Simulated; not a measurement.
**MgPd: a single-point run**

The task is a single-point run on MgPd. The structure is shown as the input types it.

Program: an electronic-structure code. Level of theory: DFT, r2SCAN, all-electron LAPW, scalar-relativistic. These are calculated values, not measurements.

1 further run of the same task is left out (set aside as unsound or not needed).

## 1. Starting point

The structure is trigonal, space group R3m (No. 160). Conventional cell: a = 4.469 Å, b = 4.469 Å, c = 5.473 Å, α = 90.00°, β = 90.00°, γ = 120.00°. Mg (site symmetry 3m) is surrounded by 1 Pd at 2.24 Å. Pd (site symmetry 3m) is surrounded by 1 Mg at 2.24 Å.

Coordinates:

```
Mg Pd
1.0
     3.16000    0.00000    0.00000
     0.00000    3.16000    0.00000
     0.00000    0.00000    3.16000
Mg Pd
1 1
Direct
  0.95500 0.95500 0.95500
  0.54500 0.54500 0.54500
```

## 2. The calculation

input.yaml

```yaml
crystal:
  lattice:
    - [3.16, 0.0, 0.0]
    - [0.0, 3.16, 0.0]
    - [0.0, 0.0, 3.16]
  atoms:
    - { symbol: Mg, position: [-0.045, -0.045, -0.045] }
    - { symbol: Pd, position: [0.545, 0.545, 0.545] }
kpoints:
  mp_grid: { grid: [10, 10, 10] }
scf:
  occupations: { method: fixed }
  max_iter: 60
hamiltonian:
  xc: r2scan
  pseudopotentials: { kind: all_electron, lapw: { basis_error: 0.001 } }
output:
  forces: true
  stress: true
  eigenvalues: true
  populations: true
```

Run with:

```
$ dft run input.yaml --threads 1 --pin off --max-ram 2048MiB --backend cpu --events-out ev --progress --plain --runs-dir out
```

Output, shortened:

```text
Mg: projections on atomic orbitals take those of the free atom 1s2 2s2 2p6 3s2, of charge +0.00 (hamiltonian.pseudopotentials.projection_atoms)
Pd: projections on atomic orbitals take those of the free atom 1s2 2s2 2p6 3s2 3p6 3d10 4s2 4p6 4d10, of charge +0.00 (hamiltonian.pseudopotentials.projection_atoms)
LAPW: plane waves up to 9.568 Å⁻¹, error target 1.0e-3 eV per atom; small_component_spin mean_spin; Mg in spheres of 1.026 Å, 10 of its electrons in bands, Dirac shells []; Pd in spheres of 1.218 Å, 34 of its electrons in bands, Dirac shells []
[...]
Pseudopotentials: kind: all_electron
Pseudopotential: Mg, LAPW, valence charge 10, Koelling and Harmon's equation, gaussian nucleus
Pseudopotential: Pd, LAPW, valence charge 34, Koelling and Harmon's equation, gaussian nucleus
Functional definition: r2SCAN
[...]
davidson cushion auto → on  (no smearing: the cushion is to keep the highest requested band from converging to the state above it; pin scf.eigensolver.cushion to override)
Crystal: 2 atoms, lattice volume = 31.554 Å³
Basis set: ecut = 348.78596822892524 eV, 461 PW (Γ), exchange–correlation at level 3
Bands: 27, of which v1, the nominal top of the filled ones, is band 22 counted from 1 (21 counted from 0)
Symmetry: 6 space group operations
Space group: R3m (ITA 160), of the structure as read, at distance tolerance 3.2e-5 Å
k-points: 116 of 1000 (time reversal used)
[...]
SCF iter   1: F=—  HF=-142782.029310 eV  |F-HF|=—  |Δ(HF+E_count)|=         —  Δρ=7.74e-2  dr2=2.31e0  dr2_τ=5.94e0  ethr=5.24e-3  ⟨swp⟩=2.0  Hψ=18379  notcnv=0
[...]
the basis was enlarged: its passes take 782.0 KiB over the memory plan, 1 of 1 planned eigensolver slots
[...]
SCF iter   9: F=-142780.839033 eV  HF=-142780.839033 eV  |F-HF|=1.82e-8  |Δ(HF+E_count)|=   5.78e-7  Δρ=8.02e-6  dr2=1.82e-8  dr2_τ=5.08e-8  ethr=7.09e-10  ⟨swp⟩=3.0  Hψ=10592  notcnv=0
[...]
WARN: a fill by count may have filled part of one level: at k-index 115 the highest filled band, 17.672978 eV, and the lowest empty band, 17.672978 eV, stand 3.801e-13 eV apart, within the solve's uncertainty, 3.162e-4 eV. If they are one level, whatever splits it, however little, can [...]
SCF converged after 9 iterations
Free energy (F): -142780.839033 eV
[...]
E sigma→0 (E₀):  -142780.839033 eV
Fermi energy:    17.672978 eV
[...]
--- Forces (eV/Å), atoms counted from 1 ---
  atom   1  Mg     1.80189424     1.80189424     1.80189424
  atom   2  Pd    -1.80194067    -1.80194067    -1.80194067
[...]
--- Stress (GPa, compression-positive) ---
        8.763335       6.199484       6.199484
        6.199484       8.763335       6.199484
        6.199484       6.199484       8.763335
  P = ⅓ Tr σ = 8.7633 GPa (87.633 kbar)
--- Band table (eV; the first three rows and the last of 116) ---
[...]
--- Löwdin populations: 2 sites ---
  site symbol       q [e]
     0     Mg     11.4696
     1     Pd     45.7305
  spilling = 0.013792 (of n_electrons = 58.000000)
```

It took 51 s on 1 thread of Arm Neoverse V2, shared host; peak memory 0.51 GiB.

## 3. Can this be trusted?

This run ends as converged, with warnings (band overlap at count, metallic iterate, unresolved pair at count). It gives a largest force of 3.1 eV/Å, which is large; a structure far from rest gives such values too, whatever the setting.

Look at the input: scf.occupations.method is fixed; scf.occupations.width is missing. What could go wrong: fixed occupations where they can't hold. It still converged here, which does not make the setting sound.

Run again and compare: set scf.occupations.method to fermi_dirac and scf.occupations.width to 0.05.

## 4. Second run, to compare

Besides the cure, the input differs in scf.max_iter.

Edit input.yaml of step 2 so:

```diff
@@ -11,4 +11,3 @@
 scf:
-  occupations: { method: fixed }
-  max_iter: 60
+  occupations: { method: fermi_dirac, width: 0.05 }
 hamiltonian:
```

Run with:

```
$ dft run input.yaml --threads 1 --pin off --max-ram 2048MiB --backend cpu --events-out ev --progress --plain --runs-dir out
```

Excerpt of the output:

```text
[...]
Basis set: ecut = 348.78596822892524 eV, 461 PW (Γ), exchange–correlation at level 3
[...]
k-points: 116 of 1000 (time reversal used)
[...]
SCF iter   1: F=—  HF=-142782.206367 eV  |F-HF|=—  |Δ(HF+E_count)|=         —  Δρ=7.29e-2  dr2=2.04e0  dr2_τ=5.32e0  ethr=4.64e-3  ⟨swp⟩=2.0  Hψ=18379  notcnv=0
preconditioner: auto → Kerker (q_TF=auto, 2.884 Å⁻¹)  [metal: Δε(μ)=0.009 eV  Ē_g=10.147 eV  σ=0.050 eV  W_gap=0.04  n_scr=18 (ndim 8)  ℏωp=22.9 eV  f_vac=0.000  D(μ)=1.20/eV (n_scr^D=6)]
SCF iter   2: F=—  HF=-142781.581554 eV  |F-HF|=—  |Δ(HF+E_count)|=   6.25e-1  Δρ=2.24e-2  dr2=2.49e-1  dr2_τ=1.12e1  ethr=4.64e-3  ⟨swp⟩=2.5  Hψ=9086  notcnv=0
[...]
SCF iter   9: F=—  HF=-142781.149783 eV  |F-HF|=—  |Δ(HF+E_count)|=   7.68e-7  Δρ=2.33e-5  dr2=2.52e-7  dr2_τ=4.06e-7  ethr=4.99e-9  ⟨swp⟩=3.0  Hψ=9186  notcnv=0
SCF iter  10: F=-142781.149783 eV  HF=-142781.149783 eV  |F-HF|=4.60e-9  |Δ(HF+E_count)|=   1.29e-8  Δρ=5.42e-6  dr2=1.32e-8  dr2_τ=5.98e-8  ethr=5.73e-10  ⟨swp⟩=3.0  Hψ=9029  notcnv=0
[...]
SCF converged after 10 iterations
Free energy (F): -142781.149783 eV
[...]
E sigma→0 (E₀):  -142781.146212 eV
[...]
Fermi energy:    14.167335 eV
[...]
  P = ⅓ Tr σ = 8.6998 GPa (86.998 kbar)
[...]
```

Run time: 51 s. Hardware: 1 thread of Arm Neoverse V2, shared host; peak memory 0.51 GiB.

| run | ending | energy change | pressure (GPa) | gap (eV) | force (eV/Å) | cycles | time |
| --- | --- | --- | --- | --- | --- | --- | --- |
| first try | converged | +153.6 meV/atom (σ→0) | 8.8 | 0.00 | 3.12 | 9 | 51 s |
| second try | converged | 0 | 8.7 | 0.00 | 3.10 | 10 | 51 s |

## 5. What came out

| quantity | value |
| --- | --- |
| first try | converged, 9 SCF cycles |
| fault in the input | fixed occupations where they can't hold |
| second try | converged, 10 SCF cycles |
| total energy | -142781.1498 eV |
| pressure | 8.70 GPa |
| gap on the mesh | none (metal on this mesh) |
| largest force | 3.100 eV/Å |

In words: Both runs converge, but the first lies +153.6 meV/atom from the second; on mending, the largest force goes from 3.12 to 3.10 eV/Å. Only the second answers the question as it was meant. The largest force in the second run is 3.100 eV/Å, so the atoms are not at their relaxed places.
